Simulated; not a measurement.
# CH3F3SZr: single points with varied inputs, part 2 of 2

Gaussian basis; the settings change from run to run.

## Step 6: wB97M-V/def2-mTZVP

Set apart from the defaults: atoms shaken by 0.15 Å.

The input, in.yaml:

```yaml
crystal:
  periodic: [false, false, false]
  atoms:
    - {symbol: C, position_ang: [0.074171, -1.271527, 0.717898]}
    - {symbol: S, position_ang: [1.514354, -0.550874, -0.574395]}
    - {symbol: Zr, position_ang: [0.060355, 1.117707, -0.558385]}
    - {symbol: F, position_ang: [-1.728243, 0.667575, -1.501599]}
    - {symbol: F, position_ang: [0.422113, 2.478283, -2.018416]}
    - {symbol: F, position_ang: [-0.315680, 1.982060, 0.340557]}
    - {symbol: H, position_ang: [-0.233325, -2.474408, 0.651543]}
    - {symbol: H, position_ang: [0.320773, -1.261250, 2.131019]}
    - {symbol: H, position_ang: [-0.702126, -0.606708, 0.821958]}
basis:
  gaussian: {orbitals: def2-mTZVP}
hamiltonian: {xc: {name: wB97M-V}}
output: {forces: true}
```

On the command line:

```console
$ dft run in.yaml --threads 4 --pin off --events-out ev --progress --plain --max-ram 11315MiB
```

Output (excerpt; [...] marks lines left out):

```text
Functional definition: wB97M-V
  name "wB97M-V"
  cite "Mardirossian & Head-Gordon, J. Chem. Phys. 144, 214110 (2016) doi:10.1063/1.4952647"
  cite "Becke, J. Chem. Phys. 107, 8554 (1997) doi:10.1063/1.475007"
  cite "Vydrov & Van Voorhis, J. Chem. Phys. 133, 244103 (2010) doi:10.1063/1.3521275"
  # Of w^i u^j: cxij and so on, Table III.
[...]
  gx(w, u) = 1 - cx + cx01*u + cx10*w
  gss(w, u) = css00 + css04*u^4 + css10*w + css20*w^2 + css43*w^4*u^3
  gos(w, u) = cos00 + cos10*w + (cos20 + cos21*u)*w^2 + (cos60 + cos61*u)*w^6
[...]
      + integral(e_c_pw_mod_opposite_spin*gos(b97_w_opposite, b97_u_opposite)) + vv10(b, c)
1303 factors; integrals over basis functions are off by at most 1.1e-3 eV
356 factors; integrals over basis functions are off by at most 1.3e-5 eV
[...]
Total energy: -21340.78637038 eV, -784.2594338068 hartree
Atom 0 at     0.074171    -1.271527     0.717898 Å, force     3.604480    -3.792071     3.735022 eV/Å
Atom 1 at     1.514354    -0.550874    -0.574395 Å, force     2.819658    -6.118697     3.019845 eV/Å
Atom 2 at     0.060355     1.117707    -0.558385 Å, force    14.191074   -42.456645   -56.167769 eV/Å
Atom 3 at    -1.728243     0.667575    -1.501599 Å, force     1.115533    -0.053067     1.311565 eV/Å
Atom 4 at     0.422113     2.478283    -2.018416 Å, force     0.418767    -0.651825     1.156723 eV/Å
Atom 5 at    -0.315680     1.982060     0.340557 Å, force   -20.305811    48.190661    52.402312 eV/Å
Atom 6 at    -0.233325    -2.474408     0.651543 Å, force     0.718986     3.756187    -0.650170 eV/Å
Atom 7 at     0.320773    -1.261250     2.131019 Å, force     0.187185     0.083958    -4.351453 eV/Å
Atom 8 at    -0.702126    -0.606708     0.821958 Å, force    -2.749872     1.041498    -0.456075 eV/Å
Dipole moment:     0.061782    -0.064724     1.409172 e Å
```

Wall time 11 s (4 threads of Arm Neoverse V2, shared host); peak memory 0.55 GiB.

Largest force 74.032 eV/Å, dipole 6.78 D.

## Step 7: PBE0-DH/def2-TZVPP

This run has coordinates scaled by 0.96, density fitting with def2-universal-jkfit, the search for lower states set to full.

The input, in.yaml:

```yaml
crystal:
  periodic: [false, false, false]
  atoms:
    - {symbol: C, position_ang: [0.147719, -1.253379, 0.753311]}
    - {symbol: S, position_ang: [1.364346, -0.622266, -0.343664]}
    - {symbol: Zr, position_ang: [-0.020557, 1.179633, -0.774821]}
    - {symbol: F, position_ang: [-1.602494, 0.547380, -1.427567]}
    - {symbol: F, position_ang: [0.786609, 2.291178, -1.964940]}
    - {symbol: F, position_ang: [-0.364296, 2.033597, 0.800299]}
    - {symbol: H, position_ang: [-0.159877, -2.192103, 0.412601]}
    - {symbol: H, position_ang: [0.563268, -1.331638, 1.708871]}
    - {symbol: H, position_ang: [-0.714717, -0.652403, 0.835920]}
basis:
  gaussian: {orbitals: def2-TZVPP, fitting: {mean_field: def2-universal-jkfit}}
hamiltonian: {xc: {name: PBE0-DH}}
scf: {lower_state_search: full}
```

Same command.

Output (excerpt; [...] marks lines left out):

```text
Functional definition: PBE0-DH
  name "PBE0-DH"
  cite "Brémond & Adamo, J. Chem. Phys. 135, 024106 (2011) doi:10.1063/1.3604569"
  cite "Perdew, Burke & Ernzerhof, Phys. Rev. Lett. 77, 3865 (1996) doi:10.1103/PhysRevLett.77.3865"
[...]
743 factors; integrals over basis functions are off by at most 1.6e0 eV
[...]
mean field -21344.33264927 eV, -784.3897571524 hartree, gradient 4.0e-6 eV, S^2 0.000000; 3 other end points of the search recorded, 0 dependent functions left out
9 core orbitals not correlated: weight in the atoms' cores, before any rotation towards them, 1.000 or more for the frozen orbitals, at most 0.000 for the correlated occupied ones
reference -21344.33268266 eV, -784.3897583796 hartree; 23, 23 occupied and 232, 232 virtual orbitals, 743 factors
second order -48.22805962 eV of doubles, -0.00000000 eV of singles
Total energy: -21350.36119012 eV, -784.6113019422 hartree
```

It took 11 s on 4 threads of Arm Neoverse V2, shared host; peak memory 0.52 GiB.

## Step 8: PBE/def2-TZVPP

This run has a grid of angular degree 23, a point charge of -1.00 e beside it, D4 dispersion, the search for lower states set to full.

The input, in.yaml:

```yaml
crystal:
  periodic: [false, false, false]
  atoms:
    - {symbol: C, position_ang: [0.153873, -1.305603, 0.784699]}
    - {symbol: S, position_ang: [1.421194, -0.648194, -0.357984]}
    - {symbol: Zr, position_ang: [-0.021413, 1.228785, -0.807105]}
    - {symbol: F, position_ang: [-1.669265, 0.570188, -1.487049]}
    - {symbol: F, position_ang: [0.819384, 2.386644, -2.046813]}
    - {symbol: F, position_ang: [-0.379475, 2.118330, 0.833645]}
    - {symbol: H, position_ang: [-0.166539, -2.283441, 0.429793]}
    - {symbol: H, position_ang: [0.586738, -1.387123, 1.780074]}
    - {symbol: H, position_ang: [-0.744497, -0.679586, 0.870750]}
basis:
  gaussian: {orbitals: def2-TZVPP, final_grid: {core_spheres: 8, valence_spheres: 7, degree: 23}, point_charges: [{charge: -1.00, position_ang: [4.972, 0.750, 0.189]}]}
hamiltonian: {xc: {name: PBE}, dispersion: d4}
scf: {lower_state_search: full}
```

Same command.

Output:

```text
Functional definition: PBE
  name "PBE"
  cite "Perdew, Burke & Ernzerhof, Phys. Rev. Lett. 77, 3865 (1996) doi:10.1103/PhysRevLett.77.3865"
  parent pbe
  parameter kappa = 0.804
  parameter beta = 0.06672455060314922
  exchange = pbe_x(kappa = kappa, mu = beta*pi^2/3)
  correlation = pbe_c(beta = beta)
1421 factors; their error is unknown
mean field evaluation 1: about -21338.7461 eV, gradient 8.7e1 eV
mean field evaluation 2: about -21256.5338 eV, gradient 2.4e2 eV
mean field evaluation 4: about -21351.3576 eV, gradient 2.0e1 eV
mean field evaluation 8: about -21352.1811 eV, gradient 3.3e-1 eV
mean field evaluation 16: about -21352.1666 eV, gradient 5.2e-3 eV
mean field evaluation 32: about -21351.8596 eV, gradient 1.2e1 eV
mean field evaluation 64: about -21352.1666 eV, gradient 1.7e-2 eV
mean field -21352.16663670 eV, -784.6776508804 hartree, gradient 7.0e-5 eV, S^2 0.000000; 3 other end points of the search recorded, 0 dependent functions left out
reference -21352.16671438 eV, -784.6776537350 hartree; 32, 32 occupied and 232, 232 virtual orbitals, 1421 factors
Total energy: -21352.38576030 eV, -784.6857035240 hartree
```

It took 4.5 s on 4 threads of Arm Neoverse V2, shared host.

## Step 9: PBEsol/ANO-RCC-VTZP

in.yaml: that of step 8 with these lines changed.

```diff
@@ -13,4 +13,4 @@
 basis:
-  gaussian: {orbitals: def2-TZVPP, final_grid: {core_spheres: 8, valence_spheres: 7, degree: 23}, point_charges: [{charge: -1.00, position_ang: [4.972, 0.750, 0.189]}]}
-hamiltonian: {xc: {name: PBE}, dispersion: d4}
-scf: {lower_state_search: full}
+  gaussian: {orbitals: ANO-RCC-VTZP}
+hamiltonian: {xc: {name: PBEsol}}
+output: {forces: true}
```

Launched as before.

Output (excerpt; [...] marks lines left out):

```text
Functional definition: PBEsol
  name "PBEsol"
  cite "Perdew et al., Phys. Rev. Lett. 100, 136406 (2008) doi:10.1103/PhysRevLett.100.136406"
  cite "Perdew, Burke & Ernzerhof, Phys. Rev. Lett. 77, 3865 (1996) doi:10.1103/PhysRevLett.77.3865"
  parent pbesol
[...]
1936 factors; their error is unknown
[...]
mean field -117911.94589582 eV, -4333.1840880837 hartree, gradient 5.2e-5 eV, S^2 0.000000; 0 other end points of the search recorded, 0 dependent functions left out
[...]
reference -117911.94597863 eV, -4333.1840911273 hartree; 46, 46 occupied and 218, 218 virtual orbitals, 1936 factors
Total energy: -117911.94597863 eV, -4333.1840911273 hartree
Relativity: scalar
Atom 0 at     0.153873    -1.305603     0.784699 Å, force     0.136334     0.108885    -0.147547 eV/Å
Atom 1 at     1.421194    -0.648194    -0.357984 Å, force     0.077968     0.052151    -0.078045 eV/Å
Atom 2 at    -0.021413     1.228785    -0.807105 Å, force    -0.009060     0.017164    -0.007829 eV/Å
Atom 3 at    -1.669265     0.570188    -1.487049 Å, force     0.037346     0.006392     0.026656 eV/Å
Atom 4 at     0.819384     2.386644    -2.046813 Å, force    -0.024824    -0.047036     0.045216 eV/Å
Atom 5 at    -0.379475     2.118330     0.833645 Å, force     0.004963    -0.033160    -0.031542 eV/Å
Atom 6 at    -0.166539    -2.283441     0.429793 Å, force    -0.093798    -0.283844    -0.110222 eV/Å
Atom 7 at     0.586738    -1.387123     1.780074 Å, force     0.129533    -0.018407     0.291000 eV/Å
Atom 8 at    -0.744497    -0.679586     0.870750 Å, force    -0.258463     0.197855     0.012311 eV/Å
Dipole moment:    -0.063135    -0.300422     0.235628 e Å
```

It took 9.5 s on 4 threads of Arm Neoverse V2, shared host; peak memory 0.69 GiB.

Largest force 0.326 eV/Å, dipole 1.86 D.

## Step 10: HSE06/def2-SVPD

Set apart from the defaults: charge -1, multiplicity 2, high accuracy.

in.yaml: that of step 9 with these lines changed.

```diff
@@ -13,4 +13,6 @@
 basis:
-  gaussian: {orbitals: ANO-RCC-VTZP}
-hamiltonian: {xc: {name: PBEsol}}
-output: {forces: true}
+  gaussian: {orbitals: def2-SVPD}
+total_charge: -1
+magnetization: {spin_polarized: true, initial_magnetization: 1}
+hamiltonian: {xc: {name: HSE06}}
+accuracy: high
```

Same command.

Output (excerpt; [...] marks lines left out):

```text
Functional definition: HSE06
  name "HSE06"
  cite "Heyd, Scuseria & Ernzerhof, J. Chem. Phys. 118, 8207 (2003) doi:10.1063/1.1564060"
  cite "Krukau, Vydrov, Izmaylov & Scuseria, J. Chem. Phys. 125, 224106 (2006) doi:10.1063/1.2404663"
  cite "Heyd & Scuseria, J. Chem. Phys. 120, 7274 (2004) doi:10.1063/1.1668634"
  cite "Ernzerhof & Perdew, J. Chem. Phys. 109, 3313 (1998) doi:10.1063/1.476928"
  cite "Perdew, Burke & Ernzerhof, Phys. Rev. Lett. 77, 3865 (1996) doi:10.1103/PhysRevLett.77.3865"
  parent pbe
[...]
  # The whole range is PBE's own exchange, as in plane waves. The composition of these papers is wPBEh.
[...]
3487 factors; integrals over basis functions are off by at most 3.6e-9 eV
173 factors; integrals over basis functions are off by at most 1.4e-9 eV
[...]
mean field -21336.81792591 eV, -784.1135961626 hartree, gradient 8.8e-8 eV, S^2 0.752507; 10 other end points of the search recorded, 0 dependent functions left out
reference -21336.81793172 eV, -784.1135963760 hartree; 33, 32 occupied and 141, 142 virtual orbitals, 3487 factors
Total energy: -21336.81793172 eV, -784.1135963760 hartree
```

Run time: 44 s. Hardware: 4 threads of Arm Neoverse V2, shared host; peak memory 1.4 GiB.

⟨S²⟩ 0.753.

## Step 11: All runs side by side

| level | charge | multiplicity | geometry | functions | energy (eV) | time |
| --- | --- | --- | --- | --- | --- | --- |
| r2SCANh/def2-TZVP | 0 | 1 | relaxed | 219 | -21360.254 | 8.5 s |
| B2PLYP/def2-mTZVP | 0 | 1 | shaken | 140 | -21346.769 | 3.2 s |
| wPBEh/def2-SVPD | 0 | 1 | relaxed | 174 | -21338.885 | 7.5 s |
| B2PLYP/STO-3G | 0 | 1 | shaken | 59 | -115178.832 | 8 s |
| wB97M-V/def2-mTZVP | 0 | 1 | shaken | 140 | -21340.786 | 11 s |
| PBE0-DH/def2-TZVPP | 0 | 1 | scaled | 264 | -21350.361 | 11 s |
| PBE/def2-TZVPP | 0 | 1 | relaxed, point charge | 264 | -21352.386 | 4.5 s |
| PBEsol/ANO-RCC-VTZP | 0 | 1 | relaxed | 264 | -117911.946 | 9.5 s |
| HSE06/def2-SVPD | -1 | 2 | relaxed | 174 | -21336.818 | 44 s |

## Step 12: Outcome

This closing draws on all 2 parts.

```
                                         quantity                     value
                                             runs                         9
                                         quickest  B2PLYP/def2-mTZVP, 3.2 s
                                          slowest     HSE06/def2-SVPD, 44 s
spread of total energies, same state and geometry                96573.1 eV
                  dipole, same state and geometry            1.83 to 1.86 D
```

In words: HSE06/def2-SVPD took 14 times as long as B2PLYP/def2-mTZVP. The jobs differ in tasks and options as well as level. The totals spread over 96573 eV; they can't be compared across methods or bases. Some of these runs are scalar-relativistic and others not, which shifts the totals of all-electron atoms past neon by several eV an atom and more; core potentials, where a basis has them, take the core out of the total altogether. At the PBE0-D4/def2-TZVP geometry and in the same state, the sound runs without point charges leave forces up to 0.38 eV/Å (wPBEh/def2-SVPD), against 74.0 eV/Å where the atoms were moved.
